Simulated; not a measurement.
Geometry optimisation, DFT PBEsol, scalar-relativistic, plane waves, PAW.

input.yaml

```yaml
crystal:
  lattice:
    - [5.839797, 0.0, 0.0]
    - [0.0, 8.258721, 0.0]
    - [0.0, 0.0, 16.379848]
  atoms:
    - { symbol: K, position: [0.0, 0.0, 0.0610506] }
    - { symbol: V, position: [0.5, 0.25, 0.0610506], spin: 1.5 }
    - { symbol: F, position: [0.75, 0.25, 0.1501815] }
    - { symbol: F, position: [0.25, 0.25, 0.1501815] }
    - { symbol: F, position: [0.5, 0.0, 0.0610506] }
    - { symbol: K, position: [0.5, 0.0, 0.2393123] }
    - { symbol: V, position: [0.0, 0.25, 0.2393123], spin: 1.5 }
    - { symbol: F, position: [0.25, 0.25, 0.3284431] }
    - { symbol: F, position: [0.75, 0.25, 0.3284431] }
    - { symbol: F, position: [0.0, 0.0, 0.2393123] }
    - { symbol: K, position: [0.0, 0.5, 0.0610506] }
    - { symbol: V, position: [0.5, 0.75, 0.0610506], spin: 1.5 }
    - { symbol: F, position: [0.75, 0.75, 0.1501815] }
    - { symbol: F, position: [0.25, 0.75, 0.1501815] }
    - { symbol: F, position: [0.5, 0.5, 0.0610506] }
    - { symbol: K, position: [0.5, 0.5, 0.2393123] }
    - { symbol: V, position: [0.0, 0.75, 0.2393123], spin: 1.5 }
    - { symbol: F, position: [0.25, 0.75, 0.3284431] }
    - { symbol: F, position: [0.75, 0.75, 0.3284431] }
    - { symbol: F, position: [0.0, 0.5, 0.2393123] }
    - { symbol: C, position: [-0.012767, 0.5087383, 0.4285661] }
    - { symbol: H, position: [-0.0068186, 0.633384, 0.4065879] }
    - { symbol: H, position: [-0.1680859, 0.4494448, 0.4065879] }
    - { symbol: H, position: [0.1365458, 0.4421759, 0.4065879] }
    - { symbol: H, position: [-0.012767, 0.5087383, 0.4951113] }
magnetization:
  spin_polarized: true
basis:
  ecutwfc: 420.0
kpoints:
  mp_grid: { grid: [2, 2, 1] }
hamiltonian:
  xc: pbesol
scf:
  occupations: { method: fermi_dirac, width: 0.05 }
  lower_state_search: "off"
relax:
  f_tol: 0.03
  max_steps: 60
  adjacent_minimum: "off"
  constraints: [{ sites: [0, 1, 4, 10, 11, 14] }]
output:
  write_density: true
  write_potential: true
  elf: true
  volumetric_format: npy
```

Launched with:

```bash
$ dft run input.yaml --threads 4 --pin off --max-ram 10240MiB --backend cpu --events-out ev --progress --plain --runs-dir out
```

**Question.** Where does it end, and by what steps?

**Answer.** It converged. The force dipped under the threshold on the way, but the program's further checks kept it going. No Hubbard correction was used and the magnetic state wasn't searched. Limits of this set-up: coarse k mesh, thin slab, slab without dipole correction, no dispersion correction for a molecule that may bind weakly. After 32 steps the energy has fallen by 3.779 eV; H24 moved furthest, 1.57 Å. Parted: F3–K6 (2.92 → 4.32 Å), F3–K16 (2.92 → 4.29 Å), F4–K6 (2.92 → 3.73 Å), F4–K16 (2.92 → 3.79 Å), F5–K6 (2.92 → 3.90 Å), K6–F13 (2.92 → 4.33 Å).

```json
{"step": "0", "energy less start (eV)": "0.0000", "largest force component (eV/Å)": "4.806", "accepted": "yes"}
{"step": "2", "energy less start (eV)": "-3.0964", "largest force component (eV/Å)": "1.258", "accepted": "yes"}
{"step": "4", "energy less start (eV)": "-3.4937", "largest force component (eV/Å)": "0.248", "accepted": "yes"}
{"step": "6", "energy less start (eV)": "-3.7140", "largest force component (eV/Å)": "0.290", "accepted": "yes"}
{"step": "8", "energy less start (eV)": "-3.7295", "largest force component (eV/Å)": "0.138", "accepted": "yes"}
{"step": "10", "energy less start (eV)": "-3.7339", "largest force component (eV/Å)": "0.277", "accepted": "yes"}
{"step": "12", "energy less start (eV)": "-3.7453", "largest force component (eV/Å)": "0.043", "accepted": "yes"}
{"step": "14", "energy less start (eV)": "-3.7532", "largest force component (eV/Å)": "0.282", "accepted": "yes"}
{"step": "16", "energy less start (eV)": "-3.7643", "largest force component (eV/Å)": "0.055", "accepted": "yes"}
{"step": "18", "energy less start (eV)": "-3.7675", "largest force component (eV/Å)": "0.066", "accepted": "yes"}
{"step": "20", "energy less start (eV)": "-3.7690", "largest force component (eV/Å)": "0.032", "accepted": "yes"}
{"step": "22", "energy less start (eV)": "-3.7696", "largest force component (eV/Å)": "0.043", "accepted": "yes"}
{"step": "24", "energy less start (eV)": "-3.7705", "largest force component (eV/Å)": "0.161", "accepted": "yes"}
{"step": "26", "energy less start (eV)": "-3.7719", "largest force component (eV/Å)": "0.018", "accepted": "yes"}
{"step": "28", "energy less start (eV)": "-3.7762", "largest force component (eV/Å)": "0.049", "accepted": "yes"}
{"step": "30", "energy less start (eV)": "-3.7783", "largest force component (eV/Å)": "0.069", "accepted": "yes"}
{"step": "32", "energy less start (eV)": "-3.7793", "largest force component (eV/Å)": "0.026", "accepted": "yes"}
```

```xyz
25
Lattice="5.8398 0.0000 0.0000 0.0000 8.2587 0.0000 0.0000 0.0000 16.3798" Properties=species:S:1:pos:R:3
K 0.000 0.000 1.000
V 2.920 2.065 1.000
F 4.708 2.050 1.739
F 1.292 2.096 2.071
F 2.920 0.000 1.000
K 2.563 0.000 4.885
V -0.114 2.065 3.576
F 1.124 2.115 5.003
F 4.114 2.000 4.562
F 0.024 -0.001 3.511
K 0.000 4.129 1.000
V 2.920 6.194 1.000
F 4.712 6.208 1.730
F 1.296 6.162 2.077
F 2.920 4.129 1.000
K 2.729 4.129 4.923
V -0.115 6.191 3.575
F 1.113 6.139 5.012
F 4.104 6.254 4.546
F -0.172 4.128 3.502
C -0.779 4.102 7.380
H -0.545 4.989 6.774
H -1.790 4.190 7.806
H -0.704 3.201 6.753
H -0.061 4.025 8.209
```

Whether the end is a true minimum wasn't checked by a vibrational analysis.

Run time: 5.7 min on 4 threads of Intel(R) Xeon(R) Platinum 8488C (Sapphire Rapids) (shared host), peak memory 2.4 GiB.
